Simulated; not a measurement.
# KSbO3: energy landscapes

This session takes KSbO3 and sets out to get the zone-centre phonons and trace the energy along mode 4.

Computed with an electronic-structure code (DFT PBE, scalar-relativistic, plane waves, PAW, unless a step's input says otherwise).

1 further run of the same task is left out (it didn't finish).

## 1. The starting structure

Symmetry: R-3, No. 148, trigonal system. Conventional cell: a = 5.480 Å, b = 5.480 Å, c = 18.588 Å, α = 90.00°, β = 90.00°, γ = 120.00°. K (site symmetry 3) has 6 O at 2.61 to 2.95 Å as nearest neighbours. Around Sb (site symmetry 3) lie 6 O at 2.03 to 2.05 Å. O (site symmetry 1) has 2 Sb at 2.03 to 2.05 Å and 1 K at 2.61 Å as nearest neighbours.

Structure file:

```cif
data_structure
_symmetry_space_group_name_H-M 'P 1'
_symmetry_Int_Tables_number 1
_cell_length_a 6.9571
_cell_length_b 6.9571
_cell_length_c 6.9571
_cell_angle_alpha 46.390
_cell_angle_beta 46.390
_cell_angle_gamma 46.390
_cell_volume 161.15
loop_
_atom_site_label
_atom_site_type_symbol
_atom_site_fract_x
_atom_site_fract_y
_atom_site_fract_z
_atom_site_occupancy
K1 K 0.63916 0.63916 0.63916 1
K2 K 0.36084 0.36084 0.36084 1
Sb1 Sb 0.83592 0.83592 0.83592 1
Sb2 Sb 0.16408 0.16408 0.16408 1
O1 O 0.83480 0.03545 0.44246 1
O2 O 0.03545 0.44246 0.83480 1
O3 O 0.44246 0.83480 0.03545 1
O4 O 0.16520 0.96455 0.55754 1
O5 O 0.96455 0.55754 0.16520 1
O6 O 0.55754 0.16520 0.96455 1
```

It is the result of an earlier relaxation at this level (volume 16.12 Å³/atom; gap on the mesh: 2.68 eV).

## 2. Zero of the scan

File input.yaml:

```yaml
crystal:
  lattice:
    - [2.7401280861, 1.5820136882, 6.1959639455]
    - [-2.7401280861, 1.5820136882, 6.1959639455]
    - [0.0, -3.1640273762, 6.1959639456]
  atoms:
    - { symbol: K, position: [0.6391607523, 0.6391607523, 0.6391607523] }
    - { symbol: K, position: [0.3608392477, 0.3608392477, 0.3608392477] }
    - { symbol: Sb, position: [0.8359216201, 0.8359216201, 0.8359216201] }
    - { symbol: Sb, position: [0.1640783799, 0.1640783799, 0.1640783799] }
    - { symbol: O, position: [0.8347991567, 0.0354527935, 0.442455338] }
    - { symbol: O, position: [0.0354527935, 0.442455338, 0.8347991567] }
    - { symbol: O, position: [0.442455338, 0.8347991567, 0.0354527935] }
    - { symbol: O, position: [0.1652008433, 0.9645472065, 0.557544662] }
    - { symbol: O, position: [0.9645472065, 0.557544662, 0.1652008433] }
    - { symbol: O, position: [0.557544662, 0.1652008433, 0.9645472065] }
basis:
  ecutwfc: 420
kpoints:
  mp_grid: { grid: [6, 6, 6] }
hamiltonian:
  xc: pbe
scf:
  occupations: { method: gaussian, width: 0.05 }
output:
  forces: true
  stress: true
  eigenvalues: true
  write_density: true
  write_potential: true
  elf: true
  volumetric_format: npy
```

Started as:

```bash
> dft run input.yaml --threads 2 --pin off --max-ram 5120MiB --backend cpu --events-out ev --progress --plain --runs-dir out
```

The program printed:

```text
Warning: RAYON_NUM_THREADS=2 ignored (pool sized by the plan → 2); use --threads N
Engine: dft, aarch64-unknown-linux-gnu
Pseudopotentials: kind: paw
Pseudopotential: K, paw, valence charge 9, recommended cutoff 420 eV (normal), K.paw
Pseudopotential: Sb, paw, valence charge 15, recommended cutoff 420 eV (normal), Sb.paw
Pseudopotential: O, paw, valence charge 6, recommended cutoff 420 eV (normal), O.paw
Functional definition: PBE
  parameter kappa = 0.804
  parameter beta = 0.06672455060314922
  exchange = pbe_x(kappa = kappa, mu = beta*pi^2/3)
  correlation = pbe_c(beta = beta)
Crystal: 10 atoms, lattice volume = 161.154 Å³
Basis set: ecut = 420 eV, 3153 PW (Γ), exchange–correlation on 96×96×96 points (8 copies of the dense FFT grid, shifted against one another)
Bands: 52, of which v1, the nominal top of the filled ones, is band 42 counted from 1 (41 counted from 0)
Symmetry: 6 space group operations
Space group: R-3 (ITA 148), of the structure as read, at distance tolerance 5.4e-5 Å
k-points: 40 of 216
Non-local potential: K, projectors of the file, l = 0: 3, l = 1: 2, l = 2: 2
Non-local potential: Sb, projectors of the file, l = 0: 2, l = 1: 2, l = 2: 2, l = 3: 2
Non-local potential: O, projectors of the file, l = 0: 2, l = 1: 2, l = 2: 1
PAW form: soft (Blöchl's): semilocal exchange-correlation on the pseudo side does not see the compensation charge
PAW one-centre angular grid: K, 110 points (default); XC on 64 Gauss nodes
PAW one-centre angular grid: Sb, 590 points (default); XC on 64 Gauss nodes
PAW one-centre angular grid: O, 110 points (default); XC on 64 Gauss nodes
Initial density: superposition of atomic densities (neutral atoms: chi_scale 0, normalization atom), corrected by the library's trained network
Initial wavefunctions: pseudopotential atomic-orbital guess
Functional: x = pbe(κ = 0.804, μ = 0.2195149727645171), c = pbe(β = 0.06672455060314922)
SCF iter   1: F=—  HF=-19450.207879 eV  |F-HF|=—  |Δ(HF+E_count)|=         —  Δρ=1.48e-3  dr2=1.63e-3  ethr=1.77e-3  ⟨swp⟩=7.1  Hψ=9492  notcnv=0  defer=31
preconditioner: auto → Resta (q_TF=auto, 2.448 Å⁻¹)  ε∞=2.7  [insulator: Δε(μ)=2.672 eV  Ē_g=20.415 eV  σ=0.050 eV  W_gap=1.00  n_scr=34 (ndim 8)  ℏωp=26.8 eV  f_vac=0.142  D(μ)=0.00/eV (n_scr^D=0)  ε∞_Penn≈2.7]
SCF iter   2: F=—  HF=-19450.208054 eV  |F-HF|=—  |Δ(HF+E_count)|=   1.76e-4  Δρ=7.04e-4  dr2=3.05e-4  ethr=1.94e-6  ⟨swp⟩=2.1  Hψ=3792  notcnv=0  defer=87
SCF iter   3: F=—  HF=-19450.208628 eV  |F-HF|=—  |Δ(HF+E_count)|=   5.74e-4  Δρ=2.68e-4  dr2=5.70e-5  ethr=3.63e-7  ⟨swp⟩=2.5  Hψ=3605  notcnv=0  defer=87
SCF iter   4: F=—  HF=-19450.208851 eV  |F-HF|=—  |Δ(HF+E_count)|=   2.23e-4  Δρ=7.98e-5  dr2=6.56e-6  ethr=6.79e-8  ⟨swp⟩=2.0  Hψ=3167  notcnv=0  defer=87
SCF iter   5: F=—  HF=-19450.208851 eV  |F-HF|=—  |Δ(HF+E_count)|=   1.43e-7  Δρ=2.89e-5  dr2=1.08e-6  ethr=7.81e-9  ⟨swp⟩=2.0  Hψ=2771  notcnv=0  defer=87
SCF iter   6: F=-19450.208851 eV  HF=-19450.208851 eV  |F-HF|=3.87e-9  |Δ(HF+E_count)|=   4.62e-7  Δρ=6.28e-6  dr2=5.97e-8  ethr=1.19e-10  ⟨swp⟩=14.7  Hψ=17161  notcnv=0
SCF 1 converged in 6 iterations: F = -19450.208851 eV  dr2 = 5.97e-8
SCF converged after 6 iterations
Free energy (F): -19450.208851 eV
Harris-Foulkes:  -19450.208851 eV  (|F-HF|=3.87e-9)
Internal energy: -19450.208851 eV  (E = F + TS)
E sigma→0 (E₀):  -19450.208851 eV
Fermi energy:    6.310785 eV
--- Per-component energies (eV) ---
  E_band       = -649.660543
  E_kinetic    = 1978.589644
  E_local      = -7904.848398  (includes V_loc(G=0)·N_el)
  E_nonlocal   = 1053.985499
  E_hartree    = 3300.141305
  E_xc         = -990.973062
  E_vxc        = -1089.225853  (∫ρ·V_xc dr)
  E_paw        = -11679.058491  (= ΣΔE_a)
  E_vpaw       = -1288.471262  (= ΣTr[D̂ρ^β])
  E_aug_tail   = 0.014525  (compensation charges beyond the density's cutoff)
  E_ewald      = -5208.059874
  E_smearing   = -0.000000  (= −TS)
  E_closure    = -0.000000  (closes the sum)
  Σ components = -19450.208851   (vs F -19450.208851, Δ=0.00e0)
--- Forces (eV/Å), atoms counted from 1 ---
  atom   1  K     -0.00000000    -0.00000000    -0.00073060
  atom   2  K      0.00000000     0.00000000     0.00073060
  atom   3  Sb     0.00000000     0.00000000     0.00186327
  atom   4  Sb    -0.00000000    -0.00000000    -0.00186327
  atom   5  O     -0.00002342    -0.00154502    -0.00006562
  atom   6  O     -0.00132632     0.00079279    -0.00006562
  atom   7  O      0.00134974     0.00075223    -0.00006562
  atom   8  O      0.00002342     0.00154502     0.00006562
  atom   9  O      0.00132632    -0.00079279     0.00006562
  atom  10  O     -0.00134974    -0.00075223     0.00006562
  max |Σ_I F_I| component: 3.04e-18 eV/Å
--- Stress (GPa, compression-positive) ---
        0.001385       0.000001      -0.000000
       -0.000001       0.001385       0.000000
        0.000000       0.000000       0.007359
  P = ⅓ Tr σ = 0.0034 GPa (0.034 kbar)
--- Band table (eV; the first three rows and the last of 40) ---
  k-point 0: bands = ["-22.9091", "-22.9091", "-22.8651", "-22.8651", "-22.7746", "-22.7468", "-22.7468", "-22.7220", "-22.7220", "-22.7122", "-22.3227", "-22.1884", "-13.2851", "-11.4517", "-11.3838", "-11.3838", "-10.3603", "-10.3603", "-6.0387", "-6.0387", "-5.7385", "-5.6811", "-5.5929", "-5.5929", "-3.6933", "-0.4560", "0.3003", "1.5425", "1.5425", "1.5697", "1.5697", "3.9649", "3.9649", "4.3397", "4.4228", "4.4262", "4.4335", "4.4335", "4.6753", "4.6753", "4.7985", "4.7985", "7.6478", "10.3881", "12.0347", "12.5169", "13.5530", "13.5530", "13.6435", "13.6435", "13.6977", "14.9076"]
  k-point 1: bands = ["-22.9238", "-22.9174", "-22.8552", "-22.8491", "-22.7759", "-22.7556", "-22.7518", "-22.7177", "-22.7148", "-22.7112", "-22.3147", "-22.1961", "-13.1999", "-11.5485", "-11.4621", "-11.3295", "-10.4137", "-10.3517", "-6.0477", "-6.0130", "-5.7590", "-5.6782", "-5.5995", "-5.5812", "-3.4584", "-0.5685", "0.3499", "1.4989", "1.5402", "1.6036", "1.7884", "3.5512", "3.9287", "4.0923", "4.2936", "4.4130", "4.4791", "4.4913", "4.6633", "4.6921", "4.8314", "4.9019", "8.0834", "10.3735", "12.1902", "12.4962", "13.1190", "13.3887", "13.6232", "13.7533", "14.3728", "14.6394"]
  k-point 2: bands = ["-22.9424", "-22.9297", "-22.8366", "-22.8259", "-22.7827", "-22.7725", "-22.7563", "-22.7170", "-22.7049", "-22.7041", "-22.2941", "-22.2163", "-12.9684", "-11.9209", "-11.4867", "-11.1918", "-10.5496", "-10.3426", "-6.0618", "-5.9892", "-5.7967", "-5.6627", "-5.5988", "-5.5601", "-2.8809", "-0.9279", "0.5301", "1.4193", "1.5520", "1.6834", "2.1252", "3.0578", "3.5682", "3.9002", "4.0819", "4.4284", "4.4667", "4.4961", "4.7223", "4.7880", "4.8601", "4.9193", "8.9110", "10.2668", "12.3089", "12.6572", "12.9568", "13.2819", "13.4923", "13.9266", "14.2447", "14.3322"]
  k-point 39: bands = ["-22.9091", "-22.9091", "-22.8650", "-22.8650", "-22.7745", "-22.7467", "-22.7467", "-22.7220", "-22.7220", "-22.7123", "-22.3221", "-22.1886", "-13.3103", "-11.4057", "-11.3818", "-11.3818", "-10.3665", "-10.3665", "-6.0043", "-6.0043", "-5.7495", "-5.7393", "-5.6148", "-5.6148", "-3.6955", "-0.2594", "0.3127", "1.4525", "1.4525", "1.6078", "1.6078", "3.9114", "3.9114", "3.9124", "4.3206", "4.4172", "4.4172", "4.5132", "4.8034", "4.8034", "4.8100", "4.8100", "8.1992", "10.2744", "11.2724", "13.1035", "13.3689", "13.3689", "13.7451", "13.9500", "13.9500", "14.8196"]
```

Wall time 14 s (2 threads of Arm Neoverse V1, shared host); peak memory 0.6 GiB.

The maps below are laid out on this run's own conventional cell (a, b, c = 5.480, 5.480, 18.588 Å).

Density in a lattice plane of the grid's cell (edges 5.48 and 18.59 Å, at 0.000 of the third edge), which holds K and Sb and O.

Values in e/Å³, 12 rows by 6 columns:
```
 0.08  0.45  2.68  0.12  0.04  0.10
21.83  0.69  0.17  0.09  0.17  0.70
 0.08  0.10  0.04  0.11  2.69  0.55
 3.06  0.37  0.02  0.02  0.02  0.38
 0.36  0.13  2.70  1.36  0.05  0.07
 0.01  0.02  0.16  0.26  0.16  0.02
 0.36  0.07  0.05  1.36  2.70  0.13
 3.06  0.38  0.02  0.02  0.02  0.37
 0.08  0.55  2.69  0.11  0.04  0.10
21.83  0.70  0.17  0.09  0.17  0.69
 0.08  0.10  0.04  0.12  2.68  0.45
 0.00  0.01  0.01  0.03  0.01  0.01
```
Columns run along the first of these edges and rows up along the second, over one cell in 6 and 12 even steps from the bottom left corner. Atoms in the plane (fractional): K at (1.00, 0.36), K at (0.00, 0.64), Sb at (0.00, 0.16), Sb at (0.00, 0.84), O at (0.40, 0.56), O at (0.60, 0.44).

ELF in the same plane.

Values, 12 rows by 6 columns:
```
0.08 0.60 0.86 0.29 0.07 0.10
0.00 0.22 0.24 0.09 0.24 0.23
0.06 0.10 0.07 0.25 0.85 0.65
0.84 0.66 0.01 0.01 0.01 0.65
0.67 0.06 0.85 0.86 0.08 0.07
0.00 0.03 0.23 0.10 0.23 0.03
0.67 0.07 0.08 0.86 0.85 0.06
0.84 0.65 0.01 0.01 0.01 0.66
0.06 0.65 0.85 0.25 0.07 0.10
0.00 0.23 0.24 0.09 0.24 0.22
0.08 0.10 0.07 0.29 0.86 0.60
0.00 0.00 0.00 0.01 0.00 0.00
```
Columns run along the first of these edges and rows up along the second, over one cell in 6 and 12 even steps from the bottom left corner. Atoms in the plane (fractional): K at (1.00, 0.36), K at (0.00, 0.64), Sb at (0.00, 0.16), Sb at (0.00, 0.84), O at (0.40, 0.56), O at (0.60, 0.44).

Both are smooth fields of the valence electrons: close to the nuclei they are not physical.

Outside the cores ELF peaks at 0.88 in the shell around O, 0.6 Å from O; 0.88 beside O, off the lines to its neighbours, 0.6 Å from O.

The reference gives a free energy of -19450.2089 eV, pressure 0.00 GPa, largest force 0.002 eV/Å and gap on the mesh 2.68 eV.

## 3. A run with other settings

input.yaml, as its differences from that of step 2:

```diff
@@ -24,9 +24,6 @@
   occupations: { method: gaussian, width: 0.05 }
+  convergence: { dr2_threshold: 0.0001 }
 output:
   forces: true
+  eigenvalues: true
   stress: true
-  eigenvalues: true
-  write_density: true
-  write_potential: true
-  elf: true
-  volumetric_format: npy
```

Started as:

```bash
> dft run input.yaml --threads 2 --pin off --max-ram 5120MiB --backend cpu --events-out ev --progress --plain --runs-dir out
```

The program printed, cut to the lines that bear on the results:

```text
Warning: scf.convergence.dr2_threshold = 1e-4 eV is looser than this run's default, which is 1e-7 eV or tighter. The error in the forces grows as the threshold's square root, so leave the key out unless less accurate forces are enough
Warning: output.stress: scf.convergence.dr2_threshold = 1e-4 eV is looser than the 1e-9 eV advised for a printed stress (1e-10 eV for each atom of the cell: 10). What an SCF threshold leaves in a stress goes as its square root, and in the free energy as the threshold itself, and one [...]
Warning: RAYON_NUM_THREADS=2 ignored (pool sized by the plan → 2); use --threads N
[...]
Pseudopotentials: kind: paw
[...]
Fermi energy:    6.310785 eV
[...]
--- Forces (eV/Å), atoms counted from 1 ---
  atom   1  K     -0.00000000    -0.00000000    -0.00072716
  atom   2  K      0.00000000     0.00000000     0.00072716
  atom   3  Sb     0.00000000     0.00000000     0.00186183
  atom   4  Sb    -0.00000000    -0.00000000    -0.00186183
  atom   5  O     -0.00000729    -0.00154794    -0.00006369
  atom   6  O     -0.00133691     0.00078029    -0.00006369
  atom   7  O      0.00134420     0.00076766    -0.00006369
  atom   8  O      0.00000729     0.00154794     0.00006369
[...]
--- Stress (GPa, compression-positive) ---
        0.001469       0.000001      -0.000000
       -0.000001       0.001469       0.000000
        0.000000       0.000000       0.007491
  P = ⅓ Tr σ = 0.0035 GPa (0.035 kbar)
--- Band table (eV; the first three rows and the last of 40) ---
[...]
```

It took 12 s on 2 threads of Arm Neoverse V1, shared host; peak memory 0.59 GiB.

## 4. Checking the result

This run ends as converged, with warnings (force scf threshold loose, stress scf threshold loose). Its log warns: «scf.convergence.dr2_threshold = 1e-4 eV is looser than this run's default, which is 1e-7 eV or tighter. The error in the forces grows as the threshold's square root ...»

The threshold asked is loose, but the program put off the close and ended at dr2 = 5.9e-8, so little accuracy was lost here.

The way back: delete scf.convergence.dr2_threshold (the default then holds).

```
    run     ending  energy change  pressure (GPa)  gap (eV)  force (eV/Å)  cycles  time
 step 2  converged              0             0.0      2.68          0.00       6  14 s
altered  converged   0.0 meV/atom             0.0      2.68          0.00       6  12 s
```

Energy and cycle count are those of the reference, so the change (convergence setting) left the result and the number of cycles as they were.

## 5. Zone-centre phonons by finite displacements

input.yaml, as its differences from that of step 2:

```diff
@@ -25,8 +25,8 @@
 output:
-  forces: true
-  stress: true
   eigenvalues: true
-  write_density: true
-  write_potential: true
-  elf: true
-  volumetric_format: npy
+phonons:
+  method: fd
+  supercell: [1, 1, 1]
+  amplitude: 0.02
+  eigenvectors: true
+  dielectric: false
```

Started as:

```bash
> dft run input.yaml --threads 2 --pin off --max-ram 5120MiB --backend cpu --events-out ev --progress --plain --runs-dir out
```

The program printed, cut to the lines that bear on the results:

```text
Warning: RAYON_NUM_THREADS=2 ignored (pool sized by the plan → 2); use --threads N
[...]
Pseudopotentials: kind: paw
Pseudopotential: K, paw, valence charge 9, recommended cutoff 420 eV (normal), K.paw
Pseudopotential: Sb, paw, valence charge 15, recommended cutoff 420 eV (normal), Sb.paw
Pseudopotential: O, paw, valence charge 6, recommended cutoff 420 eV (normal), O.paw
Functional definition: PBE
[...]
Crystal: 10 atoms, lattice volume = 161.154 Å³
[...]
  Γ frequencies (cm⁻¹): 0.00 0.00 0.00 123.93 123.93 129.26 137.60 149.52 149.52 157.65 194.78 194.78 236.47 254.20 284.11 284.11 287.24 287.24 434.55 434.55 455.34 455.34 495.88 495.88 546.88 548.34 601.00 608.17 608.17 612.10
  density of states and harmonic sums: on the 14×14×14 q-mesh, interpolated from the force constants of a 1×1×1 supercell (no non-analytic term)
  largest difference from the sums on the solved wave vectors: F 5.46e-1 eV, S 7.63e-4 and C_V 2.17e-4 eV/K
[...]
```

It took 8 min on 2 threads of Arm Neoverse V1, shared host; peak memory 0.98 GiB.

Wavenumbers in cm⁻¹, from the file of eigenvectors (i: imaginary; no LO–TO term): 1: 0, 2: 0, 3: 0, 4: 124, 5: 124, 6: 129, 7: 138, 8: 150, 9: 150, 10: 158, 11: 195, 12: 195, 13: 236, 14: 254, 15: 284, 16: 284, 17: 287, 18: 287, 19: 435, 20: 435, 21: 455, 22: 455, 23: 496, 24: 496, 25: 547, 26: 548, 27: 601, 28: 608, 29: 608, 30: 612. Three modes near zero are the rigid translations.

## 6. Setting up freezing in a mode

Mode 4 of the phonon run on this cell, counted from the lowest, is frozen in: each atom moves by x times its row below, so x is the largest displacement.

```
atom      ux      uy      uz
  K1   0.707   0.707   0.000
  K2   0.707   0.707   0.000
 Sb3  -0.174  -0.173   0.000
 Sb4  -0.174  -0.173   0.000
  O5  -0.113  -0.161   0.034
  O6  -0.123  -0.106  -0.070
  O7  -0.165  -0.143   0.036
  O8  -0.113  -0.161   0.034
  O9  -0.123  -0.106  -0.070
 O10  -0.165  -0.143   0.036
```

(Part 1 of 3 ends here.)
